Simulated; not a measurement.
# La (Lanthanum) (101): surface energy and levels

This session takes La (Lanthanum) and sets out to compute energy, relaxation and work function or band edges of the (101) face.

Program: an electronic-structure code. Level of theory: DFT PBE, scalar-relativistic, plane waves, PAW. These are calculated values, not measurements.

1 further run of the same task is left out (set aside as unsound or not needed).

## 1. The system as given

It takes space group P6_3/mmc (No. 194, hexagonal). Conventional cell: a = 3.771 Å, b = 3.771 Å, c = 6.110 Å, α = 90.00°, β = 90.00°, γ = 120.00°. Around La (site symmetry -6m2) lie 12 La at 3.75 to 3.77 Å.

Coordinates:

```cif
data_structure
_symmetry_space_group_name_H-M 'P6_3/mmc'
_symmetry_Int_Tables_number 194
_cell_length_a 3.7713
_cell_length_b 3.7713
_cell_length_c 6.1099
_cell_angle_alpha 90.000
_cell_angle_beta 90.000
_cell_angle_gamma 120.000
_cell_volume 75.26
loop_
_atom_site_label
_atom_site_type_symbol
_atom_site_symmetry_multiplicity
_atom_site_Wyckoff_symbol
_atom_site_fract_x
_atom_site_fract_y
_atom_site_fract_z
_atom_site_occupancy
La1 La 2 c 0.33333 0.66667 0.25000 1
```

This cell was relaxed beforehand with the same method: volume 37.63 Å³/atom, gap on the mesh none (metal).

The bulk reference comes from a run made before at the same settings: -6250.0660 eV/atom.

## 2. The (101) slab

Miller indices refer to the conventional cell of the relaxed bulk, P6_3/mmc (No. 194): a = 3.771 Å, b = 3.771 Å, c = 6.110 Å, α = 90.00°, β = 90.00°, γ = 120.00°.

Cut from the relaxed bulk: a (101) slab, 3.4 Å thick as cut, with 15 Å of vacuum; its outer planes are La (top) and La (bottom).

The slab as cut. Its planes from the bottom up:

```tsv
plane	atoms per cell	height over the lowest (Å)
1	La	0.00
2	La	0.48
3	La	2.88
4	La	3.36
```

## 3. Single point on the unrelaxed (101) slab

The cell repeats along c, and a dipole correction in the vacuum removes the field between the copies.

File input.yaml:

```yaml
crystal:
  lattice:
    - [3.7712917996, 0.0, 0.0]
    - [-1.8856458998, 6.9280244179, 0.0]
    - [0.0, 0.0, 18.3603946923]
  atoms:
    - { symbol: La, position: [0.7824201773, 0.5648403546, 0.4084879506] }
    - { symbol: La, position: [0.0509401982, 0.1018803963, 0.4346342504] }
    - { symbol: La, position: [0.3935403025, 0.7870806049, 0.5653657496] }
    - { symbol: La, position: [0.6620603233, 0.3241206466, 0.5915120494] }
basis:
  ecutwfc: 420
kpoints:
  mp_grid: { grid: [10, 5, 1] }
hamiltonian:
  xc: pbe
scf:
  occupations: { method: gaussian, width: 0.1 }
output:
  forces: true
  stress: true
  eigenvalues: true
efield:
  axis: 3
  dipole_correction: true
```

Started as:

```sh
$ dft run input.yaml --threads 1 --pin off --max-ram 2560MiB --backend cpu --events-out ev --progress --plain --runs-dir out
```

Standard output, cut to the lines that bear on the results:

```text
Warning: crystal.symmetry: narrowed to the stabiliser of the k-point mesh — unitary ops 2 → 1; excluded 1 operation that carries a point of the 10×5×1 mesh (shift [0, 0, 0]) off the mesh (the run samples exactly the mesh kpoints.mp_grid names, as under crystal.symmetry.detect: false, and [...]
Warning: RAYON_NUM_THREADS=1 ignored (pool sized by the plan → 1); use --threads N
[...]
Pseudopotentials: kind: paw
Pseudopotential: La, paw, valence charge 11, recommended cutoff 420 eV (normal), La.paw
Functional definition: PBE
[...]
Crystal: 4 atoms, lattice volume = 479.713 Å³
Basis set: ecut = 420 eV, 9333 PW (Γ), exchange–correlation on 54×96×250 points (8 copies of the dense FFT grid, shifted against one another)
Bands: 27, of which v1, the nominal top of the filled ones, is band 22 counted from 1 (21 counted from 0)
Symmetry: 1 space group operations
k-points: 26 of 50 (time reversal used)
[...]
SCF iter   1: F=—  HF=-24997.892487 eV  |F-HF|=—  |Δ(HF+E_count)|=         —  Δρ=2.51e-3  dr2=3.30e-2  ethr=1.77e-3  p=0.000 e·Å  D=9.98e-15 V/Å  ΔV_dip=-0.00 eV  dr2_dipole=3.25e-7  V_vac-E_F(+/−)=2.96/2.96 eV  ⟨swp⟩=9.2  Hψ=4560  notcnv=0
[...]
SCF iter   9: F=-24997.906761 eV  HF=-24997.906761 eV  |F-HF|=2.36e-9  |Δ(HF+E_count)|=   4.70e-8  Δρ=1.11e-6  dr2=1.26e-8  ethr=2.27e-10  p=-0.000 e·Å  D=-1.87e-7 V/Å  ΔV_dip=0.00 eV  dr2_dipole=3.92e-11  V_vac-E_F(+/−)=2.96/2.96 eV  ⟨swp⟩=14.2  Hψ=3726  notcnv=0
WARN: efield: at this solve's end the planar-averaged density reaches 1.23e-5 e/Å³ inside the ramp window [0.8955, 0.1045] (bound 1e-5 e/Å³); the window's nearer edge stands 5.58 Å from this solve's nearest atom along the axis. Its work functions, free energy, forces, stress, dipole, [...]
SCF converged after 9 iterations
Free energy (F): -24997.906761 eV
[...]
E sigma→0 (E₀):  -24997.878421 eV
Entropy (-TS):   -0.056681 eV (-14.170 meV/atom)
Fermi energy:    1.532845 eV
Dipole field:    D = 0.000005 V/Å  (p = 0.000014 e·Å, saw-weighted, corrected)
Work function:   Φ+ = 2.9602 eV   Φ− = 2.9603 eV
Levels:          The Fermi level and band energies are counted from a zero that moves with the ramp; work functions are not
Vacuum region:   at the solve's end the planar-averaged density reaches 1.23e-5 e/Å³ inside the ramp window [0.8955, 0.1045] (bound 1e-5 e/Å³)
[...]
--- Forces (eV/Å), atoms counted from 1 ---
  atom   1  La     0.00281773    -0.04869216     0.44384826
  atom   2  La     0.00120163     0.07320430     0.25689791
  atom   3  La    -0.00120030    -0.07319773    -0.25689836
  atom   4  La    -0.00281715     0.04868261    -0.44385382
[...]
--- Stress (GPa, compression-positive) ---
       -0.739128       0.005108      -0.004129
        0.005108      -0.805167      -0.004052
       -0.004129      -0.004051      -0.703729
  P = ⅓ Tr σ = -0.7493 GPa (-7.493 kbar)
--- Band table (eV; the first three rows and the last of 26) ---
  k-point 0: bands = ["-31.6977", "-31.6463", "-31.4422", "-31.4039", "-15.7683", "-15.7271", "-15.6509", "-15.2344", "-15.0796", "-15.0136", "-14.9932", "-14.9531", "-14.8699", "-14.7996", "-14.6877", "-14.6519", "-1.0460", "-0.1579", "0.4031", "0.4464", "1.1725", "1.5028", "1.6065", [...]
[...]
```

Wall time 69 s (1 thread of Arm Neoverse N1, shared host); peak memory 0.62 GiB.

From the log: work function 2.96 eV.

Plane-averaged electrostatic potential energy of an electron across the slab, counted from the Fermi level:

z (Å), V (eV) and a bar:
```
     1.76       2.96 ##############################
     2.06       2.96 ##############################
     2.35       2.96 ##############################
     2.64       2.96 ##############################
     2.94       2.96 ##############################
     3.23       2.95 ##############################
     3.53       2.95 ##############################
     3.82       2.94 ##############################
     4.11       2.92 ##############################
     4.41       2.88 ##############################
     4.70       2.83 ##############################
     4.99       2.73 #############################
     5.29       2.55 #############################
     5.88       1.77 ###########################
     6.17       0.93 ##########################
     6.46      -0.56 ######################
     6.76      -3.28 #################
     7.05      -6.68 #########
     7.34      -9.57 ###
     7.64     -11.07 
     7.93     -10.58 #
     8.23      -8.28 ######
     8.52      -4.96 #############
     8.81      -1.76 ####################
     9.11      -0.18 #######################
     9.40      -0.69 ######################
     9.69      -3.26 #################
     9.99      -6.68 #########
    10.28      -9.61 ###
    10.58     -11.10 
    10.87     -10.53 #
    11.16      -8.25 ######
    11.46      -4.99 #############
    11.75      -1.75 ####################
    12.04       0.30 ########################
    12.34       1.41 ###########################
    12.63       2.05 ############################
    13.22       2.65 #############################
    13.51       2.78 ##############################
    13.81       2.86 ##############################
    14.10       2.90 ##############################
    14.39       2.93 ##############################
    14.69       2.94 ##############################
    14.98       2.95 ##############################
    15.28       2.96 ##############################
    15.57       2.96 ##############################
    15.86       2.96 ##############################
    16.16       2.96 ##############################
    16.45       2.96 ##############################
    16.74       2.96 ##############################
```

(Continued in part 2 of 2.)
